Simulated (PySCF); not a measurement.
# Changing the system itself: AtO

Aim: change spin, charge, geometry, field or solvent of AtO, one at a time, and compare with the base run.

The runs use PySCF 2.14.0; each script names its method and basis.

1 further run of the same task is left out (it didn't finish).

### Step 1. The starting structure

AtO: 2 atoms, charge 0, spin multiplicity 2.

Bond lengths: At1–O2 1.924 Å.

### Step 2. The run that the others are compared with

input.py reads:

```python
from pyscf import gto, dft

mol = gto.M(
    atom='At 0 0 0; O 0 0 1.924',
    basis='jorge-dzp-dkh',
    charge=0,
    spin=1,
    verbose=4,
)
mf = dft.UKS(mol, xc='m062x')
mf = mf.sfx2c1e()
mf.kernel()
mf.dip_moment()
print('orbital energies (hartree):', [e[max(0, n-3):n+3].round(4) for e, n in zip(mf.mo_energy, mol.nelec)])
```

The run is started by

```sh
$ OMP_NUM_THREADS=1 python input.py
```

Its log is not repeated here.

Base result: E(SCF) = -22939.848258 Eh, ⟨S²⟩ = 0.759, μ = 2.79 D.

The bond length is a typed value, not an optimised one.

### Step 3. Electric field 0.2 a.u.

Run 1 changes electric field: none → 0.2 a.u.

input.py, as its differences from that of step 2:

```diff
@@ -11,2 +11,7 @@
 mf = mf.sfx2c1e()
+field = 0.2  # electric field along z, atomic units
+h = mf.get_hcore() + field*mol.intor('int1e_r')[2]
+mf.get_hcore = lambda *args: h
+e_nuc = mol.energy_nuc() - field*mol.atom_charges() @ mol.atom_coords()[:, 2]
+mf.energy_nuc = lambda *args: e_nuc
 mf.kernel()
```

The run is started by

```sh
$ OMP_NUM_THREADS=1 python input.py
```

The log of the run:

```text
PySCF version 2.14.0

[INPUT] verbose = 4
[INPUT] num. atoms = 2
[INPUT] num. electrons = 93
[INPUT] charge = 0
[INPUT] spin (= nelec alpha-beta = 2S) = 1
[INPUT] symmetry False subgroup None
[INPUT] Mole.unit = angstrom
[INPUT] Symbol           X                Y                Z      unit          X                Y                Z       unit  Magmom
[INPUT]  1 At     0.000000000000   0.000000000000   0.000000000000 AA    0.000000000000   0.000000000000   0.000000000000 Bohr   0.0
[INPUT]  2 O      0.000000000000   0.000000000000   1.924000000000 AA    0.000000000000   0.000000000000   3.635833063663 Bohr   0.0

nuclear repulsion = 187.027288682744
number of shells = 28
number of NR pGTOs = 175
number of NR cGTOs = 78
basis = jorge-dzp-dkh
ecp = {}

******** <class 'pyscf.x2c.sfx2c1e.sfX2C1eUKS'> ********
method = sfX2C1eUKS
initial guess = minao
damping factor = 0
level_shift factor = 0
DIIS = <class 'pyscf.scf.diis.CDIIS'>
diis_start_cycle = 1
diis_space = 8
diis_damp = 0
SCF conv_tol = 1e-09
SCF conv_tol_grad = None
SCF max_cycles = 50
direct_scf = True
direct_scf_tol = 1e-13
number electrons alpha = 47  beta = 46
XC library pyscf.dft.libxc version 7.0.0
    S. Lehtola, C. Steigemann, M. J.T. Oliveira, and M. A.L. Marques.,  SoftwareX 7, 1–5 (2018)
XC functionals = m062x
    Y. Zhao and D. G. Truhlar.,  Theor. Chem. Acc. 120, 215 (2008)
    Y. Zhao and D. G. Truhlar.,  Theor. Chem. Acc. 120, 215 (2008)
radial grids:
    Treutler-Ahlrichs [JCP 102, 346 (1995); DOI:10.1063/1.469408] (M4) radial grids

becke partition: Becke, JCP 88, 2547 (1988); DOI:10.1063/1.454033
pruning grids: <function nwchem_prune>
grids dens level: 3
symmetrized grids: False
atomic radii adjust function: <function treutler_atomic_radii_adjust>
small_rho_cutoff = 0

******** <class 'pyscf.x2c.sfx2c1e.SpinFreeX2CHelper'> ********
approx = 1e
xuncontract = 1
Set gradient conv threshold to 3.16228e-05
tot grids = 38096
init E= -22934.9610310702

[... the frontier-level lines of each cycle are left out ...]

cycle= 1 E= -22937.2013222858  delta_E= -2.24  |g|= 2.02  |ddm|= 13.3

cycle= 2 E= -22933.2616199766  delta_E= 3.94  |g|= 3.37  |ddm|= 13.9
cycle= 3 E= -22939.0611418819  delta_E= -5.8  |g|= 1.49  |ddm|= 3.37
cycle= 4 E= -22940.2632001695  delta_E= -1.2  |g|= 0.358  |ddm|= 2.23
cycle= 5 E= -22940.3380674205  delta_E= -0.0749  |g|= 0.142  |ddm|= 0.853
cycle= 6 E= -22940.3522164676  delta_E= -0.0141  |g|= 0.0228  |ddm|= 0.567
cycle= 7 E= -22940.3527661995  delta_E= -0.00055  |g|= 0.0125  |ddm|= 0.19
cycle= 8 E= -22940.3528951382  delta_E= -0.000129  |g|= 0.00655  |ddm|= 0.0582
cycle= 9 E= -22940.3529684584  delta_E= -7.33e-05  |g|= 0.00312  |ddm|= 0.0558
cycle= 10 E= -22940.353008639  delta_E= -4.02e-05  |g|= 0.002  |ddm|= 0.0529
cycle= 11 E= -22940.3530274446  delta_E= -1.88e-05  |g|= 0.000463  |ddm|= 0.0567
cycle= 12 E= -22940.353028288  delta_E= -8.43e-07  |g|= 0.000268  |ddm|= 0.00891
cycle= 13 E= -22940.3530285878  delta_E= -3e-07  |g|= 0.000249  |ddm|= 0.000835
cycle= 14 E= -22940.3530289713  delta_E= -3.84e-07  |g|= 0.000247  |ddm|= 0.000977
cycle= 15 E= -22940.3530306288  delta_E= -1.66e-06  |g|= 0.000241  |ddm|= 0.0042
cycle= 16 E= -22940.3530413413  delta_E= -1.07e-05  |g|= 0.000204  |ddm|= 0.0322
cycle= 17 E= -22940.3530450312  delta_E= -3.69e-06  |g|= 0.000189  |ddm|= 0.0165
cycle= 18 E= -22940.3530413158  delta_E= 3.72e-06  |g|= 0.000449  |ddm|= 0.0162
cycle= 19 E= -22940.3530475714  delta_E= -6.26e-06  |g|= 0.000365  |ddm|= 0.056
cycle= 20 E= -22940.3530478084  delta_E= -2.37e-07  |g|= 0.000199  |ddm|= 0.00447
cycle= 21 E= -22940.3530478936  delta_E= -8.52e-08  |g|= 2.12e-05  |ddm|= 0.005
cycle= 22 E= -22940.3530478868  delta_E= 6.82e-09  |g|= 3.33e-05  |ddm|= 0.000882
cycle= 23 E= -22940.3530478911  delta_E= -4.3e-09  |g|= 5.95e-06  |ddm|= 0.0011
cycle= 24 E= -22940.3530478912  delta_E= -1.71e-10  |g|= 8.76e-06  |ddm|= 0.000647
Extra cycle  E= -22940.3530478913  delta_E= -4.37e-11  |g|= 2.78e-06  |ddm|= 2.26e-05
converged SCF energy = -22940.3530478913  <S^2> = 0.76671496  2S+1 = 2.0166457
Dipole moment(X, Y, Z, Debye):  0.00000, -0.00000, 15.83127
orbital energies (hartree): [array([-0.3274, -0.2551, -0.1966, -0.0106,  0.2476,  0.3342]), array([-0.3242, -0.3188, -0.1578,  0.0254,  0.1816,  0.2735])]
```

It took 13 s on 1 thread of Intel Xeon Platinum 8559C, shared host.

The electric field (0.2 a.u.) was meant as a poor choice, so the numbers below may not describe AtO as the base run means it. Outcome: E(SCF) = -22940.353048 Eh, ⟨S²⟩ = 0.767, μ = 15.83 D (reversed against the base).

### Step 4. Bond 1.693 Å

Run 2 changes bond length: 1.924 Å → 1.693 Å.

input.py, as its differences from that of step 2:

```diff
@@ -3,3 +3,3 @@
 mol = gto.M(
-    atom='At 0 0 0; O 0 0 1.924',
+    atom='At 0 0 0; O 0 0 1.693',
     basis='jorge-dzp-dkh',
```

The run is started by

```sh
$ OMP_NUM_THREADS=1 python input.py
```

The log of the run:

```text
[... 11 set-up lines left out, the same as in an earlier log ...]
[INPUT]  2 O      0.000000000000   0.000000000000   1.693000000000 AA    0.000000000000   0.000000000000   3.199306328889 Bohr   0.0
[... 1 set-up line left out, the same as in an earlier log ...]
nuclear repulsion = 212.54607408482
[... 41 set-up lines left out, the same as in an earlier log ...]
init E= -22935.3704685562
[... the frontier-level lines of each cycle are left out ...]

cycle= 1 E= -22939.6901014961  delta_E= -4.32  |g|= 0.612  |ddm|= 2.04
cycle= 2 E= -22939.5744139721  delta_E= 0.116  |g|= 0.74  |ddm|= 1.19
cycle= 3 E= -22939.7812990342  delta_E= -0.207  |g|= 0.15  |ddm|= 0.843
cycle= 4 E= -22939.7894668175  delta_E= -0.00817  |g|= 0.0261  |ddm|= 0.16
cycle= 5 E= -22939.7898685978  delta_E= -0.000402  |g|= 0.0133  |ddm|= 0.0396
cycle= 6 E= -22939.7901117221  delta_E= -0.000243  |g|= 0.00769  |ddm|= 0.0343
cycle= 7 E= -22939.790237711  delta_E= -0.000126  |g|= 0.00328  |ddm|= 0.0331
cycle= 8 E= -22939.7902665701  delta_E= -2.89e-05  |g|= 0.000403  |ddm|= 0.0236
cycle= 9 E= -22939.7902669332  delta_E= -3.63e-07  |g|= 0.000121  |ddm|= 0.00205
cycle= 10 E= -22939.7902669621  delta_E= -2.89e-08  |g|= 2.62e-05  |ddm|= 0.0007
cycle= 11 E= -22939.7902669635  delta_E= -1.38e-09  |g|= 1.09e-05  |ddm|= 0.000124
cycle= 12 E= -22939.7902669638  delta_E= -2.8e-10  |g|= 6.82e-06  |ddm|= 6.63e-05
Extra cycle  E= -22939.7902669638  delta_E= -6.91e-11  |g|= 8.32e-06  |ddm|= 2.25e-05
converged SCF energy = -22939.7902669638  <S^2> = 0.7539455  2S+1 = 2.0039416
Dipole moment(X, Y, Z, Debye): -0.00000,  0.00000, -3.08062
orbital energies (hartree): [array([-0.47  , -0.3199, -0.2934,  0.0278,  0.2574,  0.3168]), array([-0.4483, -0.4069, -0.2802, -0.0991,  0.0349,  0.2603])]
```

It took 9.6 s on 1 thread of Intel Xeon Platinum 8559C, shared host.

This run: E(SCF) = -22939.790267 Eh (+1.5780 eV from the base), 12 cycles, ⟨S²⟩ = 0.754, μ = 3.08 D.

### Step 5. Charge +1 (triplet)

Run 3 changes charge: 0 → 1; spin (2S): 1 → 2.

input.py, as its differences from that of step 2:

```diff
@@ -5,4 +5,4 @@
     basis='jorge-dzp-dkh',
-    charge=0,
-    spin=1,
+    charge=1,
+    spin=2,
     verbose=4,
```

The run is started by

```sh
$ OMP_NUM_THREADS=1 python input.py
```

The log of the run:

```text
[... 4 set-up lines left out, the same as in an earlier log ...]
[INPUT] num. electrons = 92
[INPUT] charge = 1
[INPUT] spin (= nelec alpha-beta = 2S) = 2
[... 27 set-up lines left out, the same as in an earlier log ...]
number electrons alpha = 47  beta = 45
[... 20 set-up lines left out, the same as in an earlier log ...]
init E= -22934.9531595736
[... the frontier-level lines of each cycle are left out ...]

cycle= 1 E= -22939.4290448974  delta_E= -4.48  |g|= 0.494  |ddm|= 1.97
cycle= 2 E= -22939.2442157654  delta_E= 0.185  |g|= 0.721  |ddm|= 1.19
cycle= 3 E= -22939.4502653633  delta_E= -0.206  |g|= 0.301  |ddm|= 0.955
cycle= 4 E= -22939.4891461387  delta_E= -0.0389  |g|= 0.0228  |ddm|= 0.251
cycle= 5 E= -22939.4896640272  delta_E= -0.000518  |g|= 0.0207  |ddm|= 0.0597
cycle= 6 E= -22939.4899600782  delta_E= -0.000296  |g|= 0.0152  |ddm|= 0.0323
cycle= 7 E= -22939.4902196506  delta_E= -0.00026  |g|= 0.00906  |ddm|= 0.0383
cycle= 8 E= -22939.490435398  delta_E= -0.000216  |g|= 0.00141  |ddm|= 0.0676
cycle= 9 E= -22939.4904461845  delta_E= -1.08e-05  |g|= 0.000456  |ddm|= 0.0165
cycle= 10 E= -22939.4904467096  delta_E= -5.25e-07  |g|= 0.00016  |ddm|= 0.00328
cycle= 11 E= -22939.4904467945  delta_E= -8.49e-08  |g|= 9.56e-05  |ddm|= 0.000863
cycle= 12 E= -22939.4904468274  delta_E= -3.29e-08  |g|= 1.42e-05  |ddm|= 0.000813
cycle= 13 E= -22939.4904468281  delta_E= -6.84e-10  |g|= 3.33e-06  |ddm|= 0.000122
Extra cycle  E= -22939.4904468281  delta_E= 7.28e-12  |g|= 7.82e-06  |ddm|= 1.13e-05
converged SCF energy = -22939.4904468281  <S^2> = 2.0164543  2S+1 = 3.0109495
Dipole moment(X, Y, Z, Debye): -0.00000,  0.00000, -1.03195
orbital energies (hartree): [array([-0.7756, -0.6332, -0.6332, -0.3144,  0.0106,  0.0981]), array([-0.7321, -0.6486, -0.6486, -0.4004, -0.4004, -0.2853])]
```

It took 9.9 s on 1 thread of Intel Xeon Platinum 8559C, shared host.

Outcome: E(SCF) = -22939.490447 Eh (+9.7365 eV from the base), 13 cycles, ⟨S²⟩ = 2.016.

The dipole of an ion depends on the origin.

### Step 6. Side by side

```csv
run,E(SCF) (hartree),from base (eV),cycles,"gap, α spin (eV)",SCF dipole (D)
base,-22939.848258,0,31,7.76,2.79
electric field 0.2 a.u. (poor choice),-22940.353048,not comparable,24,5.06,15.83
bond 1.693 Å,-22939.790267,+1.5780,12,8.74,3.08
charge +1 (triplet),-22939.490447,+9.7365,13,8.67,n/a
```

In words: At the SCF level, going to the triplet with one electron fewer costs 9.74 eV at fixed geometry, which need not be the lowest ionisation. Rows marked «poor choice» come from settings spoiled on purpose.
